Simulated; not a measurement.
# Hg: energies, forces and stress near the listed structure

A set of self-consistent runs on Hg under further strains and shifts, distortions that keep the symmetry, other functionals, to map its energy surface near the listed cell.

Program: an electronic-structure code. Level of theory: DFT PBEsol, scalar-relativistic, plane waves, PAW. These are calculated values, not measurements.

2 further runs of the same task are left out: 2 that didn't finish.

## Step 1: Starting point

It takes space group P6_3/mmc (No. 194, hexagonal). Conventional cell: a = 3.462 Å, b = 3.462 Å, c = 5.488 Å, α = 90.00°, β = 90.00°, γ = 120.00°. Hg (site symmetry -6m2) is surrounded by 12 Hg at 3.39 to 3.46 Å.

Coordinates:

```cif
data_structure
_symmetry_space_group_name_H-M 'P6_3/mmc'
_symmetry_Int_Tables_number 194
_cell_length_a 3.4618
_cell_length_b 3.4618
_cell_length_c 5.4875
_cell_angle_alpha 90.000
_cell_angle_beta 90.000
_cell_angle_gamma 120.000
_cell_volume 56.95
loop_
_atom_site_label
_atom_site_type_symbol
_atom_site_symmetry_multiplicity
_atom_site_Wyckoff_symbol
_atom_site_fract_x
_atom_site_fract_y
_atom_site_fract_z
_atom_site_occupancy
Hg1 Hg 2 c 0.66667 0.33333 0.75000 1
```

The structure comes from the Materials Project (structure only).

## Step 2: A change within the space group

What differs from the listed cell: strain xx, yy, zz, yz, xz, xy = +4.3, +4.3, +2.8, +0.0, +0.0, +0.0 %.

input.yaml

```yaml
crystal:
  lattice:
    - [3.6100443271, 0.0, 0.0]
    - [-1.8050221636, 3.126390096, 0.0]
    - [0.0, 0.0, 5.6402118731]
  atoms:
    - { symbol: Hg, position: [0.66666667, 0.33333333, 0.75] }
    - { symbol: Hg, position: [0.33333333, 0.66666667, 0.25] }
basis:
  ecutwfc: 420
kpoints:
  mp_grid: { grid: [12, 12, 8] }
hamiltonian:
  xc: pbesol
scf:
  occupations: { method: gaussian, width: 0.05 }
output:
  forces: true
  stress: true
  eigenvalues: true
  populations: true
```

On the command line:

```sh
dft run input.yaml --threads 1 --pin off --max-ram 1331MiB --backend cpu --events-out ev --progress --plain --runs-dir out
```

The log of the run:

```text
Warning: RAYON_NUM_THREADS=1 ignored (pool sized by the plan → 1); use --threads N
Engine: dft, x86_64-unknown-linux-gnu
Pseudopotentials: kind: paw
Pseudopotential: Hg, paw, valence charge 20, recommended cutoff 420 eV (normal), Hg.paw
Functional definition: PBEsol
  exchange = pbesol_x
  correlation = pbesol_c
Crystal: 2 atoms, lattice volume = 63.658 Å³
Basis set: ecut = 420 eV, 1231 PW (Γ), exchange–correlation on 50×50×80 points (8 copies of the dense FFT grid, shifted against one another)
Bands: 24, of which v1, the nominal top of the filled ones, is band 20 counted from 1 (19 counted from 0)
Symmetry: 24 space group operations
Space group: P63/mmc (ITA 194), of the structure as read, at distance tolerance 4.0e-5 Å
k-points: 95 of 1152
Non-local potential: Hg, projectors of the file, l = 0: 3, l = 1: 2, l = 2: 2, l = 3: 1
PAW form: soft (Blöchl's): semilocal exchange-correlation on the pseudo side does not see the compensation charge
PAW frozen core: Hg, regenerated for the run's functional, and the local potential with it (the file was generated under x = pbe(κ = 0.804, μ = 0.2195149727645171), c = pbe(β = 0.06672455060314922))
PAW one-centre angular grid: Hg, 590 points (default); XC on 64 Gauss nodes
Initial density: superposition of atomic densities (neutral atoms: chi_scale 0, normalization atom), corrected by the library's trained network
Initial wavefunctions: pseudopotential atomic-orbital guess
Functional: x = pbesol(κ = 0.804, μ = 0.12345679012345678), c = pbesol(β = 0.046)
SCF iter   1: F=—  HF=-27335.771308 eV  |F-HF|=—  |Δ(HF+E_count)|=         —  Δρ=2.19e-3  dr2=1.84e-3  ethr=1.77e-3  ⟨swp⟩=5.8  Hψ=8684  notcnv=0
preconditioner: auto → Resta (q_TF=auto, 2.525 Å⁻¹)  ε∞=6.3  [insulator: Δε(μ)=0.336 eV  Ē_g=9.914 eV  σ=0.050 eV  W_gap=1.00  n_scr=22 (ndim 8)  ℏωp=22.8 eV  f_vac=0.027  D(μ)=0.00/eV (n_scr^D=0)  ε∞_Penn≈6.3]
SCF iter   2: F=—  HF=-27335.771960 eV  |F-HF|=—  |Δ(HF+E_count)|=   6.52e-4  Δρ=9.61e-4  dr2=1.72e-4  ethr=4.60e-6  ⟨swp⟩=2.1  Hψ=4359  notcnv=0
SCF iter   3: F=—  HF=-27335.771974 eV  |F-HF|=—  |Δ(HF+E_count)|=   1.47e-5  Δρ=3.38e-4  dr2=2.24e-5  ethr=4.30e-7  ⟨swp⟩=2.0  Hψ=3417  notcnv=0
SCF iter   4: F=—  HF=-27335.771984 eV  |F-HF|=—  |Δ(HF+E_count)|=   9.51e-6  Δρ=3.56e-5  dr2=1.25e-6  ethr=5.59e-8  ⟨swp⟩=2.0  Hψ=2633  notcnv=0
SCF iter   5: F=—  HF=-27335.771984 eV  |F-HF|=—  |Δ(HF+E_count)|=   2.80e-7  Δρ=1.52e-5  dr2=1.38e-7  ethr=3.13e-9  ⟨swp⟩=2.0  Hψ=3420  notcnv=0
SCF iter   6: F=-27335.771984 eV  HF=-27335.771984 eV  |F-HF|=1.23e-9  |Δ(HF+E_count)|=   2.63e-8  Δρ=1.70e-6  dr2=1.69e-9  ethr=2.50e-10  ⟨swp⟩=4.2  Hψ=7774  notcnv=0
SCF 1 converged in 6 iterations: F = -27335.771984 eV  dr2 = 1.69e-9
SCF converged after 6 iterations
Free energy (F): -27335.771984 eV
Harris-Foulkes:  -27335.771984 eV  (|F-HF|=1.23e-9)
Internal energy: -27335.771984 eV  (E = F + TS)
E sigma→0 (E₀):  -27335.771984 eV
Fermi energy:    9.014845 eV
--- Per-component energies (eV) ---
  E_band       = -958.523564
  E_kinetic    = 1208.696275
  E_local      = -5915.720516  (includes V_loc(G=0)·N_el)
  E_nonlocal   = 153.819274
  E_hartree    = 2505.019029
  E_xc         = -436.151674
  E_vxc        = -520.863050  (∫ρ·V_xc dr)
  E_paw        = -19604.355136  (= ΣΔE_a)
  E_vpaw       = -894.494462  (= ΣTr[D̂ρ^β])
  E_aug_tail   = 0.001790  (compensation charges beyond the density's cutoff)
  E_ewald      = -5247.738330
  E_core_change = 0.657303  (= ΣΔE_core)
  E_smearing   = -0.000000  (= −TS)
  E_closure    = -0.000000  (closes the sum)
  Σ components = -27335.771984   (vs F -27335.771984, Δ=0.00e0)
--- Forces (eV/Å), atoms counted from 1 ---
  atom   1  Hg     0.00000000    -0.00000000     0.00000000
  atom   2  Hg    -0.00000000     0.00000000     0.00000000
  max |Σ_I F_I| component: 1.85e-17 eV/Å
--- Stress (GPa, compression-positive) ---
       -2.738392      -0.000000       0.000000
        0.000000      -2.738392       0.000000
        0.000000       0.000000      -2.983984
  P = ⅓ Tr σ = -2.8203 GPa (-28.203 kbar)
--- Band table (eV; the first three rows and the last of 95) ---
  k-point 0: bands = ["-104.6452", "-104.6450", "-53.0429", "-53.0336", "-53.0336", "-53.0329", "-53.0316", "-53.0316", "2.5684", "2.9033", "3.3862", "3.3862", "3.4038", "3.4651", "3.4651", "3.5041", "3.5041", "3.9375", "3.9375", "7.8311", "9.1796", "19.1684", "19.1684", "21.1006"]
  k-point 1: bands = ["-104.6452", "-104.6450", "-53.0425", "-53.0335", "-53.0335", "-53.0333", "-53.0317", "-53.0317", "2.6547", "2.9191", "3.3594", "3.3594", "3.3934", "3.4510", "3.4510", "3.5507", "3.5507", "3.9324", "3.9324", "7.0097", "10.1618", "19.2338", "19.2338", "21.0946"]
  k-point 2: bands = ["-104.6451", "-104.6450", "-53.0414", "-53.0343", "-53.0333", "-53.0333", "-53.0319", "-53.0319", "2.8953", "2.9637", "3.3285", "3.3285", "3.3825", "3.4151", "3.4151", "3.6377", "3.6377", "3.9136", "3.9136", "5.9061", "11.7474", "19.4254", "19.4254", "19.5733"]
  k-point 94: bands = ["-104.6450", "-104.6450", "-53.0398", "-53.0398", "-53.0362", "-53.0362", "-53.0339", "-53.0339", "3.0901", "3.0901", "3.3819", "3.3819", "3.5434", "3.5434", "3.6247", "3.6247", "3.9421", "3.9421", "8.4306", "8.4306", "11.0001", "11.0001", "12.1188", "12.1188"]
--- Löwdin populations: 2 sites ---
  site symbol       q [e]
     0     Hg     19.8931
     1     Hg     19.8931
  spilling = 0.005346 (of n_electrons = 40.000000)
```

Run time: 12 s. Hardware: 1 thread of an x86-64 CPU, shared host; peak memory 0.4 GiB.

Per atom:

| atom | Löwdin electrons |
| --- | --- |
| Hg1 | 19.89 |
| Hg2 | 19.89 |

The Löwdin counts miss 0.21 of the 40 electrons, which the atomic orbitals do not span, so they are no charges.

## Step 3: A change within the space group

What differs from the listed cell: strain xx, yy, zz, yz, xz, xy = +0.5, +0.5, -2.5, +0.0, +0.0, +0.0 %.

Changes to input.yaml since step 2:

```diff
@@ -2,5 +2,5 @@
   lattice:
-    - [3.6100443271, 0.0, 0.0]
-    - [-1.8050221636, 3.126390096, 0.0]
-    - [0.0, 0.0, 5.6402118731]
+    - [3.4789802142, 0.0, 0.0]
+    - [-1.7394901071, 3.0128852447, 0.0]
+    - [0.0, 0.0, 5.3501400711]
   atoms:
@@ -20,2 +20 @@
   eigenvalues: true
-  populations: true
```

On the command line:

```sh
dft run input.yaml --threads 1 --pin off --max-ram 1331MiB --backend cpu --events-out ev --progress --plain --runs-dir out
```

The log of the run:

```text
Warning: RAYON_NUM_THREADS=1 ignored (pool sized by the plan → 1); use --threads N
[... 6 set-up lines as earlier in the session ...]
Crystal: 2 atoms, lattice volume = 56.079 Å³
Basis set: ecut = 420 eV, 1103 PW (Γ), exchange–correlation on 48×48×72 points (8 copies of the dense FFT grid, shifted against one another)
Bands: 24, of which v1, the nominal top of the filled ones, is band 20 counted from 1 (19 counted from 0)
[... 1 set-up line as earlier in the session ...]
Space group: P63/mmc (ITA 194), of the structure as read, at distance tolerance 3.8e-5 Å
k-points: 95 of 1152
[... 7 set-up lines as earlier in the session ...]
SCF iter   1: F=—  HF=-27335.897953 eV  |F-HF|=—  |Δ(HF+E_count)|=         —  Δρ=2.84e-3  dr2=2.81e-3  ethr=1.77e-3  ⟨swp⟩=5.9  Hψ=8732  notcnv=0
preconditioner: auto → Resta (q_TF=auto, 2.579 Å⁻¹)  ε∞=6.4  [insulator: Δε(μ)=0.116 eV  Ē_g=10.426 eV  σ=0.050 eV  W_gap=0.87  n_scr=22 (ndim 8)  ℏωp=24.3 eV  f_vac=0.009  D(μ)=0.15/eV (n_scr^D=0)  ε∞_Penn≈6.4]
SCF iter   2: F=—  HF=-27335.898156 eV  |F-HF|=—  |Δ(HF+E_count)|=   2.02e-4  Δρ=1.21e-3  dr2=2.39e-4  ethr=7.03e-6  ⟨swp⟩=2.0  Hψ=4153  notcnv=0
SCF iter   3: F=—  HF=-27335.898150 eV  |F-HF|=—  |Δ(HF+E_count)|=   5.99e-6  Δρ=4.28e-4  dr2=2.52e-5  ethr=5.98e-7  ⟨swp⟩=2.0  Hψ=3404  notcnv=0
SCF iter   4: F=—  HF=-27335.898154 eV  |F-HF|=—  |Δ(HF+E_count)|=   4.65e-6  Δρ=3.81e-5  dr2=1.04e-6  ethr=6.29e-8  ⟨swp⟩=2.2  Hψ=2927  notcnv=0
SCF iter   5: F=—  HF=-27335.898154 eV  |F-HF|=—  |Δ(HF+E_count)|=   1.20e-7  Δρ=1.70e-5  dr2=1.34e-7  ethr=2.60e-9  ⟨swp⟩=2.0  Hψ=3422  notcnv=0
SCF iter   6: F=-27335.898154 eV  HF=-27335.898154 eV  |F-HF|=4.04e-10  |Δ(HF+E_count)|=   1.83e-8  Δρ=1.91e-6  dr2=2.39e-9  ethr=2.50e-10  ⟨swp⟩=4.2  Hψ=7829  notcnv=0
SCF 1 converged in 6 iterations: F = -27335.898154 eV  dr2 = 2.39e-9
SCF converged after 6 iterations
Free energy (F): -27335.898154 eV
Harris-Foulkes:  -27335.898154 eV  (|F-HF|=4.04e-10)
Internal energy: -27335.897944 eV  (E = F + TS)
E sigma→0 (E₀):  -27335.898049 eV
Entropy (-TS):   -0.000210 eV (-0.105 meV/atom)
Fermi energy:    11.084604 eV
--- Per-component energies (eV) ---
  E_band       = -888.539770
  E_kinetic    = 1208.671548
  E_local      = -5534.376815  (includes V_loc(G=0)·N_el)
  E_nonlocal   = 153.337243
  E_hartree    = 2349.340550
  E_xc         = -436.893898
  E_vxc        = -521.915683  (∫ρ·V_xc dr)
  E_paw        = -19603.599908  (= ΣΔE_a)
  E_vpaw       = -892.938159  (= ΣTr[D̂ρ^β])
  E_aug_tail   = 0.001776  (compensation charges beyond the density's cutoff)
  E_ewald      = -5473.035743
  E_core_change = 0.657303  (= ΣΔE_core)
  E_smearing   = -0.000210  (= −TS)
  E_closure    = -0.000000  (closes the sum)
  Σ components = -27335.898154   (vs F -27335.898154, Δ=0.00e0)
--- Forces (eV/Å), atoms counted from 1 ---
  atom   1  Hg    -0.00000000     0.00000000     0.00000000
  atom   2  Hg     0.00000000    -0.00000000    -0.00000000
  max |Σ_I F_I| component: 0.00e0 eV/Å
--- Stress (GPa, compression-positive) ---
       -2.474663      -0.000000       0.000000
       -0.000000      -2.474663       0.000000
        0.000000       0.000000      -2.496277
  P = ⅓ Tr σ = -2.4819 GPa (-24.819 kbar)
--- Band table (eV; the first three rows and the last of 95) ---
  k-point 0: bands = ["-102.8894", "-102.8889", "-51.2900", "-51.2742", "-51.2742", "-51.2702", "-51.2702", "-51.2702", "3.7111", "4.4172", "5.0923", "5.0923", "5.1500", "5.2051", "5.2051", "5.2262", "5.2262", "5.8223", "5.8223", "10.1682", "10.7933", "21.8113", "21.8113", "23.2829"]
  k-point 1: bands = ["-102.8894", "-102.8889", "-51.2893", "-51.2740", "-51.2740", "-51.2709", "-51.2703", "-51.2703", "3.8095", "4.4374", "5.0497", "5.0497", "5.1345", "5.1840", "5.1840", "5.2963", "5.2963", "5.8172", "5.8172", "8.9332", "12.2082", "21.8819", "21.8819", "23.2654"]
  k-point 2: bands = ["-102.8894", "-102.8890", "-51.2871", "-51.2736", "-51.2736", "-51.2731", "-51.2707", "-51.2707", "4.0921", "4.4933", "5.0047", "5.0047", "5.1041", "5.1309", "5.1309", "5.4195", "5.4195", "5.7951", "5.7951", "7.6214", "14.0597", "22.0907", "22.0907", "22.7977"]
  k-point 94: bands = ["-102.8890", "-102.8890", "-51.2847", "-51.2847", "-51.2785", "-51.2785", "-51.2730", "-51.2730", "4.6736", "4.6736", "5.0514", "5.0514", "5.2693", "5.2693", "5.4008", "5.4008", "5.8181", "5.8181", "10.6478", "10.6478", "12.8111", "12.8111", "14.1084", "14.1084"]
```

Run time: 9.4 s. Hardware: 1 thread of an x86-64 CPU, shared host; peak memory 0.4 GiB.

## Step 4: A change within the space group

Against the listed cell: strain xx, yy, zz, yz, xz, xy = +0.0, +0.0, -3.0, +0.0, +0.0, +0.0 %.

Changes to input.yaml since step 3:

```diff
@@ -2,5 +2,5 @@
   lattice:
-    - [3.4789802142, 0.0, 0.0]
-    - [-1.7394901071, 3.0128852447, 0.0]
-    - [0.0, 0.0, 5.3501400711]
+    - [3.4614288393, 0.0, 0.0]
+    - [-1.7307144197, 2.9976853082, 0.0]
+    - [0.0, 0.0, 5.3223182013]
   atoms:
```

On the command line:

```sh
dft run input.yaml --threads 1 --pin off --max-ram 1331MiB --backend cpu --events-out ev --progress --plain --runs-dir out
```

The log of the run:

```text
Warning: RAYON_NUM_THREADS=1 ignored (pool sized by the plan → 1); use --threads N
[... 6 set-up lines as earlier in the session ...]
Crystal: 2 atoms, lattice volume = 55.226 Å³
Basis set: ecut = 420 eV, 1091 PW (Γ), exchange–correlation on 48×48×72 points (8 copies of the dense FFT grid, shifted against one another)
Bands: 24, of which v1, the nominal top of the filled ones, is band 20 counted from 1 (19 counted from 0)
[... 2 set-up lines as earlier in the session ...]
k-points: 95 of 1152
[... 7 set-up lines as earlier in the session ...]
SCF iter   1: F=—  HF=-27335.910807 eV  |F-HF|=—  |Δ(HF+E_count)|=         —  Δρ=2.92e-3  dr2=2.87e-3  ethr=1.77e-3  ⟨swp⟩=5.9  Hψ=8749  notcnv=0
preconditioner: auto → Resta (q_TF=auto, 2.585 Å⁻¹)  ε∞=6.4  [insulator: Δε(μ)=0.118 eV  Ē_g=10.498 eV  σ=0.050 eV  W_gap=0.85  n_scr=22 (ndim 8)  ℏωp=24.5 eV  f_vac=0.007  D(μ)=0.12/eV (n_scr^D=0)  ε∞_Penn≈6.4]
SCF iter   2: F=—  HF=-27335.910997 eV  |F-HF|=—  |Δ(HF+E_count)|=   1.89e-4  Δρ=1.25e-3  dr2=2.45e-4  ethr=7.17e-6  ⟨swp⟩=2.0  Hψ=4151  notcnv=0
SCF iter   3: F=—  HF=-27335.910994 eV  |F-HF|=—  |Δ(HF+E_count)|=   2.72e-6  Δρ=4.39e-4  dr2=2.61e-5  ethr=6.12e-7  ⟨swp⟩=2.0  Hψ=3402  notcnv=0
SCF iter   4: F=—  HF=-27335.910999 eV  |F-HF|=—  |Δ(HF+E_count)|=   4.65e-6  Δρ=3.90e-5  dr2=1.06e-6  ethr=6.53e-8  ⟨swp⟩=2.0  Hψ=2727  notcnv=0
SCF iter   5: F=—  HF=-27335.910999 eV  |F-HF|=—  |Δ(HF+E_count)|=   1.23e-7  Δρ=1.74e-5  dr2=1.36e-7  ethr=2.66e-9  ⟨swp⟩=2.0  Hψ=3421  notcnv=0
SCF iter   6: F=-27335.910999 eV  HF=-27335.910999 eV  |F-HF|=5.24e-10  |Δ(HF+E_count)|=   2.05e-8  Δρ=1.88e-6  dr2=2.24e-9  ethr=2.50e-10  ⟨swp⟩=4.2  Hψ=7809  notcnv=0
SCF 1 converged in 6 iterations: F = -27335.910999 eV  dr2 = 2.24e-9
SCF converged after 6 iterations
Free energy (F): -27335.910999 eV
Harris-Foulkes:  -27335.910999 eV  (|F-HF|=5.24e-10)
Internal energy: -27335.910845 eV  (E = F + TS)
E sigma→0 (E₀):  -27335.910922 eV
Entropy (-TS):   -0.000154 eV (-0.077 meV/atom)
Fermi energy:    11.370685 eV
--- Per-component energies (eV) ---
  E_band       = -879.440336
  E_kinetic    = 1208.722337
  E_local      = -5487.361847  (includes V_loc(G=0)·N_el)
  E_nonlocal   = 153.268138
  E_hartree    = 2330.378570
  E_xc         = -437.010204
  E_vxc        = -522.077900  (∫ρ·V_xc dr)
  E_paw        = -19603.507071  (= ΣΔE_a)
  E_vpaw       = -892.749192  (= ΣTr[D̂ρ^β])
  E_aug_tail   = 0.001780  (compensation charges beyond the density's cutoff)
  E_ewald      = -5501.059852
  E_core_change = 0.657303  (= ΣΔE_core)
  E_smearing   = -0.000154  (= −TS)
  E_closure    = -0.000000  (closes the sum)
  Σ components = -27335.910999   (vs F -27335.910999, Δ=0.00e0)
--- Forces (eV/Å), atoms counted from 1 ---
  atom   1  Hg    -0.00000000    -0.00000000     0.00000000
  atom   2  Hg     0.00000000     0.00000000    -0.00000000
  max |Σ_I F_I| component: 9.25e-18 eV/Å
--- Stress (GPa, compression-positive) ---
       -2.337670      -0.000000       0.000000
       -0.000000      -2.337670       0.000000
        0.000000       0.000000      -2.322170
  P = ⅓ Tr σ = -2.3325 GPa (-23.325 kbar)
--- Band table (eV; the first three rows and the last of 95) ---
  k-point 0: bands = ["-102.6607", "-102.6601", "-51.0620", "-51.0449", "-51.0449", "-51.0406", "-51.0405", "-51.0405", "3.8615", "4.6111", "5.3134", "5.3134", "5.3736", "5.4305", "5.4305", "5.4523", "5.4523", "6.0676", "6.0676", "10.4584", "10.9978", "22.1747", "22.1747", "23.5734"]
  k-point 1: bands = ["-102.6607", "-102.6601", "-51.0612", "-51.0447", "-51.0447", "-51.0414", "-51.0407", "-51.0407", "3.9612", "4.6316", "5.2696", "5.2696", "5.3576", "5.4086", "5.4086", "5.5246", "5.5246", "6.0624", "6.0624", "9.1695", "12.4687", "22.2454", "22.2454", "23.5529"]
  k-point 2: bands = ["-102.6606", "-102.6602", "-51.0589", "-51.0442", "-51.0442", "-51.0437", "-51.0412", "-51.0412", "4.2476", "4.6884", "5.2231", "5.2231", "5.3256", "5.3537", "5.3537", "5.6518", "5.6518", "6.0398", "6.0398", "7.8375", "14.3468", "22.4550", "22.4550", "23.1597"]
  k-point 94: bands = ["-102.6602", "-102.6602", "-51.0563", "-51.0563", "-51.0495", "-51.0495", "-51.0436", "-51.0436", "4.8789", "4.8789", "5.2669", "5.2669", "5.4927", "5.4927", "5.6317", "5.6317", "6.0630", "6.0630", "10.9417", "10.9417", "13.0552", "13.0552", "14.3713", "14.3713"]
```

Run time: 8.8 s. Hardware: 1 thread of an x86-64 CPU, shared host; peak memory 0.4 GiB.

[end of part 1 of 2]
